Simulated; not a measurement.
# LaO6: what a guessed cell relaxes into

Where does this trial cell of LaO6 go when cell and atoms are let free?

Program: an electronic-structure code. Level of theory: DFT PBE, scalar-relativistic, plane waves, PAW. These are calculated values, not measurements.

## (1) Starting point

Symmetry: Im-3m, No. 229, cubic system. The conventional cell has a = 6.106 Å, b = 6.106 Å, c = 6.106 Å, α = 90.00°, β = 90.00°, γ = 90.00°. La (site symmetry m-3m) is surrounded by 6 O at 1.78 Å. O (site symmetry 4mm) has 1 La at 1.78 Å as nearest neighbours.

Coordinates:

```
CELL_PARAMETERS angstrom
-3.05286 3.05286 3.05286
3.05286 -3.05286 3.05286
3.05286 3.05286 -3.05286
ATOMIC_POSITIONS crystal
La 0.00000 0.00000 0.00000
O 0.00000 0.29139 0.29139
O 0.00000 0.70861 0.70861
O 0.29139 0.00000 0.29139
O 0.70861 0.00000 0.70861
O 0.29139 0.29139 0.00000
O 0.70861 0.70861 0.00000
```

A structure generator made this guess: species swapped into a database cell of RhF6 (Im-3m, No. 229), with La on the Rh sites and O on the F sites. Its size is a rough estimate.

## (2) Probe: one point on a coarse mesh

Contents of input.yaml:

```yaml
crystal:
  lattice:
    - [-3.05286156, 3.05286156, 3.05286156]
    - [3.05286156, -3.05286156, 3.05286156]
    - [3.05286156, 3.05286156, -3.05286156]
  atoms:
    - { symbol: La, position: [0.0, 0.0, 0.0] }
    - { symbol: O, position: [0.0, 0.29139286, 0.29139286] }
    - { symbol: O, position: [0.0, 0.70860714, 0.70860714] }
    - { symbol: O, position: [0.29139286, 0.0, 0.29139286] }
    - { symbol: O, position: [0.70860714, 0.0, 0.70860714] }
    - { symbol: O, position: [0.29139286, 0.29139286, 0.0] }
    - { symbol: O, position: [0.70860714, 0.70860714, 0.0] }
basis:
  ecutwfc: 420
kpoints:
  mp_grid: { grid: [4, 4, 4] }
hamiltonian:
  xc: pbe
scf:
  occupations: { method: gaussian, width: 0.1 }
  lower_state_search: "off"
output:
  forces: true
  stress: true
  eigenvalues: true
```

Launch:

```
$ dft run input.yaml --threads 1 --pin off --max-ram 2048MiB --backend cpu --events-out ev --progress --plain --runs-dir out
```

Standard output, cut to the lines that bear on the results:

```text
Warning: RAYON_NUM_THREADS=1 ignored (pool sized by the plan → 1); use --threads N
[...]
Pseudopotentials: kind: paw
Pseudopotential: La, paw, valence charge 11, recommended cutoff 420 eV (normal), La.paw
Pseudopotential: O, paw, valence charge 6, recommended cutoff 420 eV (normal), O.paw
Functional definition: PBE
[...]
Crystal: 7 atoms, lattice volume = 113.810 Å³
Basis set: ecut = 420 eV, 2243 PW (Γ), exchange–correlation on 72×72×72 points (8 copies of the dense FFT grid, shifted against one another)
Bands: 31, of which v1, the nominal top of the filled ones, is band 24 counted from 1 (23 counted from 0)
Symmetry: 48 space group operations
Space group: Im-3m (ITA 229), of the structure as read, at distance tolerance 4.8e-5 Å
k-points: 8 of 64
[...]
SCF iter   1: F=—  HF=-9634.822763 eV  |F-HF|=—  |Δ(HF+E_count)|=         —  Δρ=6.87e-2  dr2=4.26e0  ethr=1.77e-3  ⟨swp⟩=6.4  Hψ=1093  notcnv=0  defer=1
[...]
SCF iter   9: F=-9634.658705 eV  HF=-9634.658705 eV  |F-HF|=2.55e-11  |Δ(HF+E_count)|=   1.34e-8  Δρ=1.33e-6  dr2=9.47e-10  ethr=2.13e-10  ⟨swp⟩=12.0  Hψ=1241  notcnv=0
[...]
SCF converged after 9 iterations
Free energy (F): -9634.658705 eV
[...]
E sigma→0 (E₀):  -9634.621728 eV
Entropy (-TS):   -0.073954 eV (-10.565 meV/atom)
Fermi energy:    1.004977 eV
[...]
--- Forces (eV/Å), atoms counted from 1 ---
  atom   1  La    -0.00000000     0.00000000     0.00000000
  atom   2  O     -0.40681048    -0.00000000     0.00000000
  atom   3  O      0.40681048     0.00000000    -0.00000000
  atom   4  O      0.00000000    -0.40681048    -0.00000000
  atom   5  O     -0.00000000     0.40681048     0.00000000
  atom   6  O      0.00000000     0.00000000    -0.40681048
  atom   7  O      0.00000000    -0.00000000     0.40681048
[...]
--- Stress (GPa, compression-positive) ---
       -1.016120       0.000000       0.000000
        0.000000      -1.016120       0.000000
        0.000000       0.000000      -1.016120
  P = ⅓ Tr σ = -1.0161 GPa (-10.161 kbar)
--- Band table (eV; the first three rows and the last of 8) ---
[...]
```

Wall time 2.6 s (1 thread of Arm Neoverse V1, shared host); peak memory 0.34 GiB.

From the probe: pressure -1.0 GPa, largest force 0.41 eV/Å, gap on this mesh none (metal). A cheap, loose relaxation comes first.

## (3) Coarse relaxation

input.yaml: that of step 2 with these lines changed.

```diff
@@ -26 +26,6 @@
   eigenvalues: true
+relax:
+  adjacent_minimum: "off"
+  f_tol: 0.04
+  max_steps: 70
+  cell: { stress_tol: 0.4 }
```

Launch:

```
$ dft run input.yaml --threads 1 --pin off --max-ram 2048MiB --backend cpu --events-out ev --progress --plain --runs-dir out
```

Standard output:

```text
Warning: RAYON_NUM_THREADS=1 ignored (pool sized by the plan → 1); use --threads N
Engine: dft, aarch64-unknown-linux-gnu
[... 4 set-up lines as earlier in the session ...]
  parameter kappa = 0.804
  parameter beta = 0.06672455060314922
  exchange = pbe_x(kappa = kappa, mu = beta*pi^2/3)
  correlation = pbe_c(beta = beta)
Crystal: 7 atoms, lattice volume = 113.810 Å³
Basis set: ecut = 420 eV, 2243 PW (Γ), exchange–correlation on 72×72×72 points (8 copies of the dense FFT grid, shifted against one another)
Bands: 31, of which v1, the nominal top of the filled ones, is band 24 counted from 1 (23 counted from 0)
[... 2 set-up lines as earlier in the session ...]
k-points: 8 of 64
Non-local potential: La, projectors of the file, l = 0: 3, l = 1: 2, l = 2: 2, l = 3: 3
Non-local potential: O, projectors of the file, l = 0: 2, l = 1: 2, l = 2: 1
PAW form: soft (Blöchl's): semilocal exchange-correlation on the pseudo side does not see the compensation charge
PAW one-centre angular grid: La, 590 points (default); XC on 64 Gauss nodes
PAW one-centre angular grid: O, 110 points (default); XC on 64 Gauss nodes
Initial density: superposition of atomic densities (neutral atoms: chi_scale 0, normalization atom), corrected by the library's trained network
Initial wavefunctions: pseudopotential atomic-orbital guess
Functional: x = pbe(κ = 0.804, μ = 0.2195149727645171), c = pbe(β = 0.06672455060314922)
SCF iter   1: F=—  HF=-9634.822763 eV  |F-HF|=—  |Δ(HF+E_count)|=         —  Δρ=6.87e-2  dr2=4.26e0  ethr=1.77e-3  ⟨swp⟩=6.4  Hψ=1093  notcnv=0  defer=1
preconditioner: auto → LDOS  [metal: Δε(μ)=0.010 eV  Ē_g=12.296 eV  σ=0.100 eV  W_gap=0.05  n_scr=18 (ndim 8)  ℏωp=23.3 eV  f_vac=0.307  D(μ)=14.10/eV (n_scr^D=200)  β→1.0]
SCF iter   2: F=—  HF=-9634.565852 eV  |F-HF|=—  |Δ(HF+E_count)|=   2.57e-1  Δρ=2.12e-2  dr2=2.91e-1  ethr=1.77e-3  ⟨swp⟩=3.2  Hψ=562  notcnv=0  defer=22
SCF iter   3: F=—  HF=-9634.679831 eV  |F-HF|=—  |Δ(HF+E_count)|=   1.14e-1  Δρ=8.81e-3  dr2=8.84e-2  ethr=6.19e-4  ⟨swp⟩=2.9  Hψ=467  notcnv=0  defer=22
SCF iter   4: F=—  HF=-9634.679115 eV  |F-HF|=—  |Δ(HF+E_count)|=   7.16e-4  Δρ=8.59e-3  dr2=1.21e-1  ethr=1.88e-4  ⟨swp⟩=3.0  Hψ=478  notcnv=0  defer=22
SCF iter   5: F=—  HF=-9634.659402 eV  |F-HF|=—  |Δ(HF+E_count)|=   1.97e-2  Δρ=2.46e-3  dr2=7.74e-3  ethr=1.88e-4  ⟨swp⟩=2.1  Hψ=333  notcnv=0  defer=22
SCF iter   6: F=—  HF=-9634.658781 eV  |F-HF|=—  |Δ(HF+E_count)|=   6.21e-4  Δρ=5.97e-4  dr2=4.33e-4  ethr=1.65e-5  ⟨swp⟩=2.0  Hψ=383  notcnv=0  defer=22
SCF iter   7: F=—  HF=-9634.658717 eV  |F-HF|=—  |Δ(HF+E_count)|=   6.42e-5  Δρ=6.37e-5  dr2=3.10e-6  ethr=9.21e-7  ⟨swp⟩=2.1  Hψ=374  notcnv=0  defer=22
SCF iter   8: F=—  HF=-9634.658705 eV  |F-HF|=—  |Δ(HF+E_count)|=   1.15e-5  Δρ=1.65e-5  dr2=3.86e-7  ethr=6.61e-9  ⟨swp⟩=2.1  Hψ=436  notcnv=0  defer=22
SCF iter   9: F=-9634.658705 eV  HF=-9634.658705 eV  |F-HF|=2.55e-11  |Δ(HF+E_count)|=   1.34e-8  Δρ=1.33e-6  dr2=9.47e-10  ethr=2.13e-10  ⟨swp⟩=12.0  Hψ=1241  notcnv=0
SCF 1 converged in 9 iterations: F = -9634.658705 eV  dr2 = 9.47e-10
relax step   1: F+E_penalty+E_count = -9634.65870533 eV  Δ(F+E_penalty+E_count) = +0.000e0 eV  max|allowed force component| = 4.068e-1 eV/Å  Δτ_max = 0.0000 Å  P = -1.016 GPa  Ω = 113.810 Å³  (9 SCF iters, dr2 threshold 1.00e-7 eV, accepted)
Crystal: 7 atoms, lattice volume = 118.566 Å³
Basis set: ecut = 420 eV, 2315 PW (Γ), exchange–correlation on 72×72×72 points (8 copies of the dense FFT grid, shifted against one another)
Initial density: handed on by an earlier stage of this run
Initial wavefunctions: those handed on with the density
iter 1 solved again at ethr=5.65e-5 eV; its pass at ethr=3.10e-3 eV (dr2=2.65e-2 eV) is discarded
SCF iter   1: F=—  HF=-9634.673801 eV  |F-HF|=—  |Δ(HF+E_count)|=         —  Δρ=1.10e-2  dr2=2.66e-2  ethr=5.65e-5  ⟨swp⟩=1.1  Hψ=1628  notcnv=0
preconditioner: auto → LDOS  [metal: Δε(μ)=0.033 eV  Ē_g=12.196 eV  σ=0.100 eV  W_gap=0.18  n_scr=18 (ndim 8)  ℏωp=22.9 eV  f_vac=0.289  D(μ)=16.07/eV (n_scr^D=224)  β→1.0]
SCF iter   2: F=—  HF=-9634.676776 eV  |F-HF|=—  |Δ(HF+E_count)|=   2.97e-3  Δρ=3.02e-3  dr2=1.81e-2  ethr=5.65e-5  ⟨swp⟩=2.1  Hψ=441  notcnv=0
SCF iter   3: F=—  HF=-9634.678057 eV  |F-HF|=—  |Δ(HF+E_count)|=   1.28e-3  Δρ=3.77e-3  dr2=2.44e-2  ethr=3.84e-5  ⟨swp⟩=2.6  Hψ=501  notcnv=0
SCF iter   4: F=—  HF=-9634.673483 eV  |F-HF|=—  |Δ(HF+E_count)|=   4.57e-3  Δρ=5.21e-4  dr2=3.11e-4  ethr=3.84e-5  ⟨swp⟩=3.0  Hψ=494  notcnv=0
SCF iter   5: F=—  HF=-9634.673485 eV  |F-HF|=—  |Δ(HF+E_count)|=   1.59e-6  Δρ=1.89e-4  dr2=3.42e-5  ethr=6.61e-7  ⟨swp⟩=2.6  Hψ=405  notcnv=0
SCF iter   6: F=-9634.673484 eV  HF=-9634.673484 eV  |F-HF|=3.70e-8  |Δ(HF+E_count)|=   7.20e-7  Δρ=1.93e-5  dr2=3.48e-7  ethr=1.49e-9  ⟨swp⟩=5.8  Hψ=1310  notcnv=0
SCF 2 converged in 6 iterations: F = -9634.673484 eV  dr2 = 3.48e-7
relax step   2: F+E_penalty+E_count = -9634.67348409 eV  Δ(F+E_penalty+E_count) = -1.478e-2 eV  max|allowed force component| = 2.742e-1 eV/Å  Δτ_max = 0.0312 Å  P = -0.973 GPa  Ω = 118.566 Å³  energy of the carried Pulay correction = -2.023e-2 eV  (6 SCF iters, dr2 threshold 7.00e-7 eV, accepted)
Crystal: 7 atoms, lattice volume = 121.371 Å³
Basis set: ecut = 420 eV, 2347 PW (Γ), exchange–correlation on 72×72×72 points (8 copies of the dense FFT grid, shifted against one another)
iter 1 solved again at ethr=4.50e-5 eV; its pass at ethr=3.10e-3 eV (dr2=2.12e-2 eV) is discarded
SCF iter   1: F=—  HF=-9634.673934 eV  |F-HF|=—  |Δ(HF+E_count)|=         —  Δρ=1.02e-2  dr2=2.20e-2  ethr=4.50e-5  ⟨swp⟩=1.1  Hψ=1417  notcnv=0
preconditioner: auto → LDOS  [metal: Δε(μ)=0.026 eV  Ē_g=12.417 eV  σ=0.100 eV  W_gap=0.15  n_scr=18 (ndim 8)  ℏωp=22.6 eV  f_vac=0.302  D(μ)=17.18/eV (n_scr^D=248)  β→1.0]
SCF iter   2: F=—  HF=-9634.677791 eV  |F-HF|=—  |Δ(HF+E_count)|=   3.86e-3  Δρ=3.58e-3  dr2=2.27e-2  ethr=4.50e-5  ⟨swp⟩=2.8  Hψ=494  notcnv=0
SCF iter   3: F=—  HF=-9634.676517 eV  |F-HF|=—  |Δ(HF+E_count)|=   1.27e-3  Δρ=3.04e-3  dr2=1.65e-2  ethr=4.50e-5  ⟨swp⟩=2.6  Hψ=502  notcnv=0
SCF iter   4: F=—  HF=-9634.673852 eV  |F-HF|=—  |Δ(HF+E_count)|=   2.67e-3  Δρ=1.20e-3  dr2=2.59e-3  ethr=3.50e-5  ⟨swp⟩=2.0  Hψ=374  notcnv=0
SCF iter   5: F=—  HF=-9634.673401 eV  |F-HF|=—  |Δ(HF+E_count)|=   4.51e-4  Δρ=3.09e-4  dr2=1.66e-4  ethr=5.52e-6  ⟨swp⟩=2.0  Hψ=291  notcnv=0
SCF iter   6: F=—  HF=-9634.673449 eV  |F-HF|=—  |Δ(HF+E_count)|=   4.81e-5  Δρ=3.35e-5  dr2=1.27e-6  ethr=3.53e-7  ⟨swp⟩=2.1  Hψ=387  notcnv=0
SCF iter   7: F=-9634.673449 eV  HF=-9634.673449 eV  |F-HF|=7.23e-8  |Δ(HF+E_count)|=   9.36e-8  Δρ=8.76e-6  dr2=9.52e-8  ethr=1.49e-9  ⟨swp⟩=7.5  Hψ=1146  notcnv=0
SCF 3 converged in 7 iterations: F = -9634.673449 eV  dr2 = 9.52e-8
relax step   3: F+E_penalty+E_count = -9634.67344928 eV  Δ(F+E_penalty+E_count) = +3.481e-5 eV  max|allowed force component| = 1.087e-1 eV/Å  Δτ_max = 0.0299 Å  P = +0.476 GPa  Ω = 121.371 Å³  energy of the carried Pulay correction = -3.177e-2 eV  (7 SCF iters, dr2 threshold 7.00e-7 eV, accepted)
[... 10 lines left out ...]
relax step   4: F+E_penalty+E_count = -9634.67596999 eV  Δ(F+E_penalty+E_count) = -2.521e-3 eV  max|allowed force component| = 8.502e-3 eV/Å  Δτ_max = 0.0059 Å  P = -0.037 GPa  Ω = 121.107 Å³  energy of the carried Pulay correction = -3.070e-2 eV  (6 SCF iters, dr2 threshold 7.00e-7 eV, accepted)
[... 12 lines left out ...]
relax step   5: F+E_penalty+E_count = -9634.71949103 eV  Δ(F+E_penalty+E_count) = -4.352e-2 eV  max|allowed force component| = 3.524e-3 eV/Å  Δτ_max = 0.0000 Å  P = +0.527 GPa  Ω = 121.107 Å³  stress off target by 5.27e-1 GPa  SCF on the basis re-selected at this cell (its energy is not comparable with the rows above)  (7 SCF iters)
[... 12 lines left out ...]
relax step   6: F+E_penalty+E_count = -9634.71057202 eV  Δ(F+E_penalty+E_count) = +8.919e-3 eV  max|allowed force component| = 3.917e-3 eV/Å  Δτ_max = 0.0211 Å  P = +0.258 GPa  Ω = 125.568 Å³  energy of the carried Pulay correction = -1.973e-2 eV  (6 SCF iters, dr2 threshold 6.94e-7 eV, accepted)
[... 12 lines left out ...]
relax step   7: F+E_penalty+E_count = -9634.69345823 eV  Δ(F+E_penalty+E_count) = +1.711e-2 eV  max|allowed force component| = 8.306e-3 eV/Å  Δτ_max = 0.0171 Å  P = +0.040 GPa  Ω = 129.352 Å³  energy of the carried Pulay correction = -3.967e-2 eV  (8 SCF iters, accepted)
iter 1 solved again at ethr=3.39e-7 eV; its pass at ethr=3.10e-3 eV (dr2=1.60e-4 eV) is discarded
SCF iter   1: F=—  HF=-9634.735004 eV  |F-HF|=—  |Δ(HF+E_count)|=         —  Δρ=6.72e-4  dr2=8.78e-5  ethr=3.39e-7  ⟨swp⟩=3.8  Hψ=1741  notcnv=0
preconditioner: auto → LDOS  [metal: Δε(μ)=0.027 eV  Ē_g=12.418 eV  σ=0.100 eV  W_gap=0.15  n_scr=18 (ndim 8)  ℏωp=21.9 eV  f_vac=0.330  D(μ)=18.48/eV (n_scr^D=320)  β→1.0]
SCF iter   2: F=—  HF=-9634.737575 eV  |F-HF|=—  |Δ(HF+E_count)|=   2.57e-3  Δρ=2.28e-4  dr2=5.42e-5  ethr=1.87e-7  ⟨swp⟩=2.0  Hψ=432  notcnv=0
SCF iter   3: F=—  HF=-9634.737570 eV  |F-HF|=—  |Δ(HF+E_count)|=   5.08e-6  Δρ=1.56e-4  dr2=4.87e-5  ethr=1.15e-7  ⟨swp⟩=2.0  Hψ=405  notcnv=0
SCF iter   4: F=—  HF=-9634.737565 eV  |F-HF|=—  |Δ(HF+E_count)|=   5.21e-6  Δρ=4.53e-5  dr2=3.75e-6  ethr=1.04e-7  ⟨swp⟩=2.0  Hψ=290  notcnv=0
SCF iter   5: F=—  HF=-9634.737563 eV  |F-HF|=—  |Δ(HF+E_count)|=   1.86e-6  Δρ=1.20e-5  dr2=1.55e-7  ethr=7.97e-9  ⟨swp⟩=3.0  Hψ=416  notcnv=0
SCF iter   6: F=—  HF=-9634.737563 eV  |F-HF|=—  |Δ(HF+E_count)|=   5.51e-9  Δρ=3.27e-6  dr2=1.35e-8  ethr=3.30e-10  ⟨swp⟩=3.0  Hψ=477  notcnv=0
SCF iter   7: F=-9634.737563 eV  HF=-9634.737563 eV  |F-HF|=4.33e-10  |Δ(HF+E_count)|=  8.33e-10  Δρ=5.84e-7  dr2=5.57e-10  ethr=9.53e-12  ⟨swp⟩=4.6  Hψ=926  notcnv=0
SCF 8 converged in 7 iterations: F = -9634.737563 eV  dr2 = 5.57e-10
relax step   8: F+E_penalty+E_count = -9634.73756321 eV  Δ(F+E_penalty+E_count) = -4.410e-2 eV  max|allowed force component| = 1.398e-2 eV/Å  Δτ_max = 0.0000 Å  P = +0.286 GPa  Ω = 129.352 Å³  stress off target by 2.86e-1 GPa  SCF on the basis re-selected at this cell (its energy is not comparable with the rows above)  (7 SCF iters)
basis re-selected at this cell: Δ(F+E_penalty+E_count) = -4.410e-2 eV, ΔP = +0.246 GPa vs the last step (what re-selecting the basis moved, of the pressure what is left beyond the Pulay correction that the steps carried, after the strain that the cell walked since its last selection, with what the two solves' SCF thresholds leave and, on support functions, any second-order correction that the steps lacked; it is no measure of the basis error at this ecutwfc). This SCF's stress stands 2.86e-1 GPa from its target on what of the cell is left free (relax.cell.stress_tol is 4.00e-1 GPa) and its largest allowed force component is 1.40e-2 eV/Å (relax.f_tol is 4.00e-2 eV/Å): within both
SCF converged after 7 iterations
Free energy (F): -9634.737563 eV
Harris-Foulkes:  -9634.737563 eV  (|F-HF|=4.33e-10)
Internal energy: -9634.645174 eV  (E = F + TS)
E sigma→0 (E₀):  -9634.691368 eV
Entropy (-TS):   -0.092390 eV (-13.199 meV/atom)
Fermi energy:    -0.138141 eV
--- Per-component energies (eV) ---
  E_band       = -405.818355
  E_kinetic    = 1253.912571
  E_local      = -4150.324252  (includes V_loc(G=0)·N_el)
  E_nonlocal   = 388.515789
  E_hartree    = 1542.557964
  E_xc         = -579.883845
  E_vxc        = -710.053025  (∫ρ·V_xc dr)
  E_paw        = -6364.612337  (= ΣΔE_a)
  E_vpaw       = -273.000370  (= ΣTr[D̂ρ^β])
  E_aug_tail   = 0.013719  (compensation charges beyond the density's cutoff)
  E_ewald      = -1724.824783
  E_smearing   = -0.092390  (= −TS)
  E_closure    = -0.000000  (closes the sum)
  Σ components = -9634.737563   (vs F -9634.737563, Δ=0.00e0)
--- Forces (eV/Å), atoms counted from 1 ---
  atom   1  La    -0.00000000     0.00000000    -0.00000000
  atom   2  O      0.01398197    -0.00000000     0.00000000
  atom   3  O     -0.01398197     0.00000000     0.00000000
  atom   4  O      0.00000000     0.01398197     0.00000000
  atom   5  O     -0.00000000    -0.01398197    -0.00000000
  atom   6  O     -0.00000000    -0.00000000     0.01398197
  atom   7  O      0.00000000     0.00000000    -0.01398197
  max |Σ_I F_I| component: 8.67e-18 eV/Å
--- Stress (GPa, compression-positive) ---
        0.286185       0.000000       0.000000
        0.000000       0.286185       0.000000
        0.000000      -0.000000       0.286185
  P = ⅓ Tr σ = 0.2862 GPa (2.862 kbar)
--- Band table (eV; the first three rows and the last of 8) ---
  k-point 0: bands = ["-31.3251", "-21.0659", "-21.0659", "-21.0659", "-17.5646", "-17.5646", "-14.0150", "-9.3081", "-9.3081", "-9.3081", "-3.8791", "-3.8791", "-3.8791", "-3.8044", "-3.8044", "-2.0146", "-2.0146", "-2.0146", "-1.9323", "-1.9323", "-1.9323", "-0.1163", "-0.1163", "-0.1163", "0.4862", "3.7990", "3.7990", "3.7990", "7.0041", "7.9195", "7.9195"]
  k-point 1: bands = ["-31.3243", "-21.0842", "-21.0750", "-21.0674", "-17.5591", "-17.5317", "-13.9147", "-9.4834", "-9.4641", "-9.3039", "-3.9481", "-3.9119", "-3.7946", "-3.7068", "-3.4723", "-2.2831", "-2.0651", "-2.0580", "-1.8595", "-1.7961", "-1.7858", "-0.2015", "-0.1678", "-0.1623", "0.8693", "3.5941", "3.6099", "3.8051", "6.9689", "7.9710", "7.9779"]
  k-point 2: bands = ["-31.3234", "-21.1023", "-21.0841", "-21.0690", "-17.5539", "-17.4986", "-13.8081", "-9.6605", "-9.6106", "-9.2997", "-4.0109", "-3.9354", "-3.7028", "-3.6067", "-3.1062", "-2.5225", "-2.1293", "-2.1228", "-1.7811", "-1.6581", "-1.6479", "-0.2955", "-0.2271", "-0.2077", "1.2676", "3.3741", "3.3743", "3.8094", "6.9321", "8.0236", "8.0463"]
  k-point 7: bands = ["-31.3228", "-21.0722", "-21.0722", "-21.0722", "-17.5962", "-17.5962", "-13.8734", "-9.2939", "-9.2939", "-9.2939", "-3.9310", "-3.9310", "-3.7454", "-3.7454", "-3.7454", "-2.4125", "-2.4125", "-2.4125", "-1.6206", "-1.6206", "-1.6206", "-0.1687", "-0.1687", "-0.1687", "0.7535", "3.6346", "3.6346", "3.6346", "6.8700", "8.0703", "8.0703"]
--- Relaxed structure (6 steps of the walk, 6 accepted, 2 SCFs on fresh bases) ---
  F+E_penalty+E_count = -9634.73756321 eV   max|allowed force component| = 1.398e-2 eV/Å   (the final SCF, on the basis selected at the relaxed cell)
  cell:  # Å, volume = 129.3515 Å³
    - [-3.1859371474462383, 3.1859371474462383, 3.1859371474462383]
    - [3.1859371474462383, -3.1859371474462383, 3.1859371474462383]
    - [3.1859371474462383, 3.1859371474462383, -3.1859371474462383]
  atoms:
    - { symbol: La, position: [-2.4352657454790526e-19, -8.117552484930175e-20, -3.24702099397207e-19] }
    - { symbol: O, position: [-2.435265745479054e-19, 0.2761169828010623, 0.2761169828010623] }
    - { symbol: O, position: [-2.435265745479057e-19, 0.7238830171989376, 0.7238830171989376] }
    - { symbol: O, position: [0.2761169828010623, -8.117552484930191e-20, 0.2761169828010623] }
    - { symbol: O, position: [0.7238830171989376, -8.117552484930188e-20, 0.7238830171989376] }
    - { symbol: O, position: [0.2761169828010623, 0.2761169828010623, -3.247020993972071e-19] }
    - { symbol: O, position: [0.7238830171989376, 0.7238830171989376, -3.2470209939720724e-19] }
```

Run time: 21 s. Hardware: 1 thread of Arm Neoverse V1, shared host; peak memory 0.38 GiB.

Relaxation path:

| step | E - E(step 1) (eV/cell) | largest force component (eV/Å) | pressure (GPa) | volume (Å³) |
| --- | --- | --- | --- | --- |
| 1 | 0.0000 | 0.4068 | -1.02 | 113.81 |
| 2 | -0.0148 | 0.2742 | -0.97 | 118.57 |
| 3 | -0.0147 | 0.1087 | 0.48 | 121.37 |
| 4 | -0.0173 | 0.0085 | -0.04 | 121.11 |
| 5 | -0.0608 | 0.0035 | 0.53 | 121.11 |
| 6 | -0.0519 | 0.0039 | 0.26 | 125.57 |
| 7 | -0.0348 | 0.0083 | 0.04 | 129.35 |
| 8 | -0.0789 | 0.0140 | 0.29 | 129.35 |

Step 1 is the start. Steps 5, 8 each repeat the geometry before them on a plane-wave basis chosen anew, so the energy can jump there without any move. The walk judges its steps with a correction for the finite basis (Pulay term) that this column leaves out, so accepted steps can climb here and lower ones be refused.

Lengths and angles in the start's conventional setting:

|  | before | after | change |
| --- | --- | --- | --- |
| a (Å) | 6.106 | 6.372 | +4.4 % |
| b (Å) | 6.106 | 6.372 | +4.4 % |
| c (Å) | 6.106 | 6.372 | +4.4 % |
| volume (Å³/atom) | 16.26 | 18.48 | +13.7 % |
| shortest distance (Å) | 1.779 | 1.759 | -1.1 % |
| space group (0.01 Å) | Im-3m | Im-3m | same |

The end holds layers, chains or molecules that no bond joins, and this functional has no dispersion term, so the space between them comes out too large.

Forces and stress were held to the start's 48 operations: a distortion of lower symmetry was not tested.

(Part 1 of 2 ends here.)
